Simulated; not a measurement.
**ZrHg: an energy map of one atom**

The task, for ZrHg: map the energy of atom 2 (Hg) over a plane.

Computed with an electronic-structure code (DFT PBEsol, scalar-relativistic, plane waves, PAW, unless a step's input says otherwise).

## (1) The system as given

The structure is tetragonal, space group P4/mmm (No. 123). Conventional cell: a = 3.147 Å, b = 3.147 Å, c = 4.170 Å, α = 90.00°, β = 90.00°, γ = 90.00°. Zr (site symmetry 4/mmm) is surrounded by 8 Hg at 3.05 Å and 4 Zr at 3.15 Å. Around Hg (site symmetry 4/mmm) lie 8 Zr at 3.05 Å and 4 Hg at 3.15 Å.

Structure file:

```xyz
2
Lattice="3.1470 0.0000 0.0000 0.0000 3.1470 0.0000 0.0000 0.0000 4.1700" Properties=species:S:1:pos:R:3 pbc="T T T"
Zr    1.5735    1.5735    2.0850
Hg    0.0000    0.0000    0.0000
```

No relaxation comes first: the listed cell is the starting point.

## (2) The reference cell

The reference gives a free energy of -17797.2768 eV, pressure -0.66 GPa, largest force 0.000 eV/Å and gap on the mesh none (metal). It was computed beforehand with the settings of the runs below.

## (3) Next: an energy map of one atom

Atom 2 (Hg) is moved by p along (0.707, 0.707, 0.000) and q along (0.000, 0.000, 1.000) (Å), all else fixed; its images in the other cells move with it. Points alike by symmetry are run once.

## (4) Point p = -0.450, q = -0.450

Contents of input.yaml:

```yaml
crystal:
  lattice:
    - [3.147, 0.0, 0.0]
    - [0.0, 3.147, 0.0]
    - [0.0, 0.0, 4.17]
  atoms:
    - { symbol: Zr, position: [0.5, 0.5, 0.5] }
    - { symbol: Hg, position: [-0.1011115512, -0.1011115512, -0.1079136691] }
basis:
  ecutwfc: 420
kpoints:
  mp_grid: { grid: [16, 16, 12] }
hamiltonian:
  xc: pbesol
scf:
  occupations: { method: gaussian, width: 0.15 }
output:
  forces: true
  stress: true
  eigenvalues: true
```

Launch:

```
$ dft run input.yaml --threads 1 --pin off --max-ram 2560MiB --backend cpu --events-out ev --progress --plain --runs-dir out
```

The log of the run (excerpt; [...] marks lines left out):

```text
Warning: RAYON_NUM_THREADS=1 ignored (pool sized by the plan → 1); use --threads N
[...]
Pseudopotentials: kind: paw
Pseudopotential: Zr, paw, valence charge 12, recommended cutoff 420 eV (normal), Zr.paw
Pseudopotential: Hg, paw, valence charge 20, recommended cutoff 420 eV (normal), Hg.paw
Functional definition: PBEsol
[...]
Crystal: 2 atoms, lattice volume = 41.298 Å³
Basis set: ecut = 420 eV, 821 PW (Γ), exchange–correlation on 48×48×60 points (8 copies of the dense FFT grid, shifted against one another)
Bands: 20, of which v1, the nominal top of the filled ones, is band 16 counted from 1 (15 counted from 0)
Symmetry: 2 space group operations
Space group: Cm (ITA 8), of the structure as read, at distance tolerance 3.5e-5 Å
k-points: 826 of 3072 (time reversal used)
[...]
SCF iter   1: F=—  HF=-17796.016545 eV  |F-HF|=—  |Δ(HF+E_count)|=         —  Δρ=5.39e-3  dr2=1.23e-2  ethr=1.77e-3  ⟨swp⟩=4.5  Hψ=63638  notcnv=0
[...]
SCF iter   6: F=-17796.014748 eV  HF=-17796.014748 eV  |F-HF|=1.31e-8  |Δ(HF+E_count)|=   1.75e-7  Δρ=1.05e-5  dr2=4.48e-8  ethr=3.13e-10  ⟨swp⟩=5.1  Hψ=68696  notcnv=0
[...]
SCF converged after 6 iterations
Free energy (F): -17796.014748 eV
[...]
E sigma→0 (E₀):  -17796.006869 eV
Entropy (-TS):   -0.015757 eV (-7.879 meV/atom)
Fermi energy:    16.980423 eV
[...]
--- Forces (eV/Å), atoms counted from 1 ---
  atom   1  Zr    -2.28553215    -2.28553215    -4.41010739
  atom   2  Hg     2.28552590     2.28552590     4.41009512
[...]
--- Stress (GPa, compression-positive) ---
       16.905171       6.239397      12.475830
        6.239397      16.905171      12.475830
       12.475830      12.475830      15.272778
  P = ⅓ Tr σ = 16.3610 GPa (163.610 kbar)
--- Band table (eV; the first three rows and the last of 826) ---
  k-point 0: bands = ["-99.0454", "-47.5318", "-47.3456", "-47.3450", "-31.9599", "-10.2634", "-9.7440", "-9.6844", "7.8267", "8.0146", "8.5451", "9.0616", "9.3059", "9.7337", "15.5847", "15.8642", "19.3646", "19.7286", "20.2205", "21.0459"]
[...]
```

It took 53 s on 1 thread of Arm Neoverse V1, shared host; peak memory 0.88 GiB.

## (5) At p = -0.450, q = 0.000

Edit input.yaml of step 4 so:

```diff
@@ -7,3 +7,3 @@
     - { symbol: Zr, position: [0.5, 0.5, 0.5] }
-    - { symbol: Hg, position: [-0.1011115512, -0.1011115512, -0.1079136691] }
+    - { symbol: Hg, position: [-0.1011115512, -0.1011115512, 0.0] }
 basis:
```

Launch:

```
$ dft run input.yaml --threads 1 --pin off --max-ram 2560MiB --backend cpu --events-out ev --progress --plain --runs-dir out
```

The log of the run (excerpt; [...] marks lines left out):

```text
Warning: RAYON_NUM_THREADS=1 ignored (pool sized by the plan → 1); use --threads N
[...]
Pseudopotentials: kind: paw
Pseudopotential: Zr, paw, valence charge 12, recommended cutoff 420 eV (normal), Zr.paw
Pseudopotential: Hg, paw, valence charge 20, recommended cutoff 420 eV (normal), Hg.paw
Functional definition: PBEsol
[...]
Crystal: 2 atoms, lattice volume = 41.298 Å³
Basis set: ecut = 420 eV, 821 PW (Γ), exchange–correlation on 48×48×60 points (8 copies of the dense FFT grid, shifted against one another)
Bands: 20, of which v1, the nominal top of the filled ones, is band 16 counted from 1 (15 counted from 0)
Symmetry: 4 space group operations
Space group: Amm2 (ITA 38), of the structure as read, at distance tolerance 3.5e-5 Å
k-points: 511 of 3072 (time reversal used)
[...]
SCF iter   1: F=—  HF=-17796.941772 eV  |F-HF|=—  |Δ(HF+E_count)|=         —  Δρ=5.12e-3  dr2=1.10e-2  ethr=1.77e-3  ⟨swp⟩=4.2  Hψ=39078  notcnv=0
[...]
SCF iter   6: F=-17796.939843 eV  HF=-17796.939843 eV  |F-HF|=7.36e-9  |Δ(HF+E_count)|=   1.71e-7  Δρ=8.73e-6  dr2=3.24e-8  ethr=3.13e-10  ⟨swp⟩=4.7  Hψ=38753  notcnv=0
[...]
SCF converged after 6 iterations
Free energy (F): -17796.939843 eV
[...]
E sigma→0 (E₀):  -17796.928387 eV
Entropy (-TS):   -0.022912 eV (-11.456 meV/atom)
Fermi energy:    16.803149 eV
[...]
--- Forces (eV/Å), atoms counted from 1 ---
  atom   1  Zr    -1.16251020    -1.16251020     0.00000000
  atom   2  Hg     1.16249881     1.16249881    -0.00000000
[...]
--- Stress (GPa, compression-positive) ---
        2.779081       2.823455       0.000000
        2.823455       2.779081      -0.000000
        0.000000      -0.000000       7.921836
  P = ⅓ Tr σ = 4.4933 GPa (44.933 kbar)
--- Band table (eV; the first three rows and the last of 511) ---
  k-point 0: bands = ["-98.7607", "-47.1515", "-47.1107", "-47.0724", "-31.9917", "-10.1938", "-9.7317", "-9.6992", "7.8808", "8.4674", "8.7589", "9.4881", "9.6419", "10.0543", "15.7620", "16.0588", "18.4513", "19.7864", "20.2199", "21.0573"]
[...]
```

It took 31 s on 1 thread of Arm Neoverse V1, shared host; peak memory 0.66 GiB.

## (6) At p = 0.000, q = -0.450

Edit input.yaml of step 5 so:

```diff
@@ -7,3 +7,3 @@
     - { symbol: Zr, position: [0.5, 0.5, 0.5] }
-    - { symbol: Hg, position: [-0.1011115512, -0.1011115512, 0.0] }
+    - { symbol: Hg, position: [0.0, 0.0, -0.1079136691] }
 basis:
```

Launch:

```
$ dft run input.yaml --threads 1 --pin off --max-ram 2560MiB --backend cpu --events-out ev --progress --plain --runs-dir out
```

The log of the run (excerpt; [...] marks lines left out):

```text
[...]
SCF converged after 6 iterations
Free energy (F): -17796.672763 eV
[...]
E sigma→0 (E₀):  -17796.664393 eV
Entropy (-TS):   -0.016740 eV (-8.370 meV/atom)
Fermi energy:    16.935710 eV
[...]
--- Forces (eV/Å), atoms counted from 1 ---
  atom   1  Zr    -0.00000000     0.00000000    -2.96085887
  atom   2  Hg     0.00000000     0.00000000     2.96087195
[...]
--- Stress (GPa, compression-positive) ---
       10.878751       0.000000      -0.000000
        0.000000      10.878751       0.000000
        0.000000       0.000000       4.919274
  P = ⅓ Tr σ = 8.8923 GPa (88.923 kbar)
--- Band table (eV; the first three rows and the last of 315) ---
  k-point 0: bands = ["-98.8602", "-47.2284", "-47.2076", "-47.2076", "-31.9730", "-10.1976", "-9.7137", "-9.7137", "7.8632", "8.1765", "8.7040", "9.4835", "9.4835", "9.7784", "15.6850", "16.0741", "19.5463", "19.8720", "19.8720", "21.0664"]
[...]
```

Run time: 19 s. Hardware: 1 thread of Arm Neoverse V1, shared host; peak memory 0.52 GiB.

## (7) p = -0.450, q = -0.225

Edit input.yaml of step 6 so:

```diff
@@ -7,3 +7,3 @@
     - { symbol: Zr, position: [0.5, 0.5, 0.5] }
-    - { symbol: Hg, position: [0.0, 0.0, -0.1079136691] }
+    - { symbol: Hg, position: [-0.1011115512, -0.1011115512, -0.0539568345] }
 basis:
```

Launch:

```
$ dft run input.yaml --threads 1 --pin off --max-ram 2560MiB --backend cpu --events-out ev --progress --plain --runs-dir out
```

The log of the run (excerpt; [...] marks lines left out):

```text
Warning: RAYON_NUM_THREADS=1 ignored (pool sized by the plan → 1); use --threads N
[...]
Pseudopotentials: kind: paw
Pseudopotential: Zr, paw, valence charge 12, recommended cutoff 420 eV (normal), Zr.paw
Pseudopotential: Hg, paw, valence charge 20, recommended cutoff 420 eV (normal), Hg.paw
Functional definition: PBEsol
[...]
Crystal: 2 atoms, lattice volume = 41.298 Å³
Basis set: ecut = 420 eV, 821 PW (Γ), exchange–correlation on 48×48×60 points (8 copies of the dense FFT grid, shifted against one another)
Bands: 20, of which v1, the nominal top of the filled ones, is band 16 counted from 1 (15 counted from 0)
Symmetry: 2 space group operations
Space group: Cm (ITA 8), of the structure as read, at distance tolerance 3.5e-5 Å
k-points: 826 of 3072 (time reversal used)
[...]
SCF iter   1: F=—  HF=-17796.726152 eV  |F-HF|=—  |Δ(HF+E_count)|=         —  Δρ=5.28e-3  dr2=1.26e-2  ethr=1.77e-3  ⟨swp⟩=4.2  Hψ=63270  notcnv=0
[...]
SCF iter   6: F=-17796.723893 eV  HF=-17796.723893 eV  |F-HF|=8.75e-9  |Δ(HF+E_count)|=   1.90e-7  Δρ=1.03e-5  dr2=4.22e-8  ethr=3.13e-10  ⟨swp⟩=5.2  Hψ=68721  notcnv=0
[...]
SCF converged after 6 iterations
Free energy (F): -17796.723893 eV
[...]
E sigma→0 (E₀):  -17796.713545 eV
Entropy (-TS):   -0.020695 eV (-10.348 meV/atom)
Fermi energy:    16.849723 eV
[...]
--- Forces (eV/Å), atoms counted from 1 ---
  atom   1  Zr    -1.44050934    -1.44050934    -1.97792748
  atom   2  Hg     1.44049681     1.44049681     1.97788104
[...]
--- Stress (GPa, compression-positive) ---
        6.203292       3.672324       5.946269
        3.672324       6.203292       5.946269
        5.946270       5.946270       9.740714
  P = ⅓ Tr σ = 7.3824 GPa (73.824 kbar)
--- Band table (eV; the first three rows and the last of 826) ---
  k-point 0: bands = ["-98.8324", "-47.2576", "-47.1594", "-47.1399", "-31.9838", "-10.2125", "-9.7335", "-9.6944", "7.8741", "8.3577", "8.6956", "9.3776", "9.5551", "9.9766", "15.7857", "15.9126", "18.7260", "19.7704", "20.2185", "21.0460"]
[...]
```

Wall time 51 s (1 thread of Arm Neoverse V1, shared host); peak memory 0.88 GiB.

## (8) Point p = -0.225, q = -0.450

Edit input.yaml of step 7 so:

```diff
@@ -7,3 +7,3 @@
     - { symbol: Zr, position: [0.5, 0.5, 0.5] }
-    - { symbol: Hg, position: [-0.1011115512, -0.1011115512, -0.0539568345] }
+    - { symbol: Hg, position: [-0.0505557756, -0.0505557756, -0.1079136691] }
 basis:
```

Launch:

```
$ dft run input.yaml --threads 1 --pin off --max-ram 2560MiB --backend cpu --events-out ev --progress --plain --runs-dir out
```

The log of the run (excerpt; [...] marks lines left out):

```text
[...]
SCF converged after 6 iterations
Free energy (F): -17796.521292 eV
[...]
E sigma→0 (E₀):  -17796.512887 eV
Entropy (-TS):   -0.016810 eV (-8.405 meV/atom)
Fermi energy:    16.947044 eV
[...]
--- Forces (eV/Å), atoms counted from 1 ---
  atom   1  Zr    -0.97920969    -0.97920969    -3.28695151
  atom   2  Hg     0.97921542     0.97921542     3.28702082
[...]
--- Stress (GPa, compression-positive) ---
       12.492964       1.582466       5.426711
        1.582466      12.492964       5.426711
        5.426711       5.426711       7.131877
  P = ⅓ Tr σ = 10.7059 GPa (107.059 kbar)
--- Band table (eV; the first three rows and the last of 826) ---
  k-point 0: bands = ["-98.9046", "-47.3113", "-47.2397", "-47.2309", "-31.9688", "-10.2091", "-9.7235", "-9.7049", "7.8591", "8.1379", "8.6613", "9.3558", "9.4431", "9.7868", "15.6589", "16.0130", "19.4702", "19.8333", "19.9951", "21.0481"]
[...]
```

Wall time 50 s (1 thread of Arm Neoverse V1, shared host); peak memory 0.88 GiB.

(Part 1 of 2 ends here.)
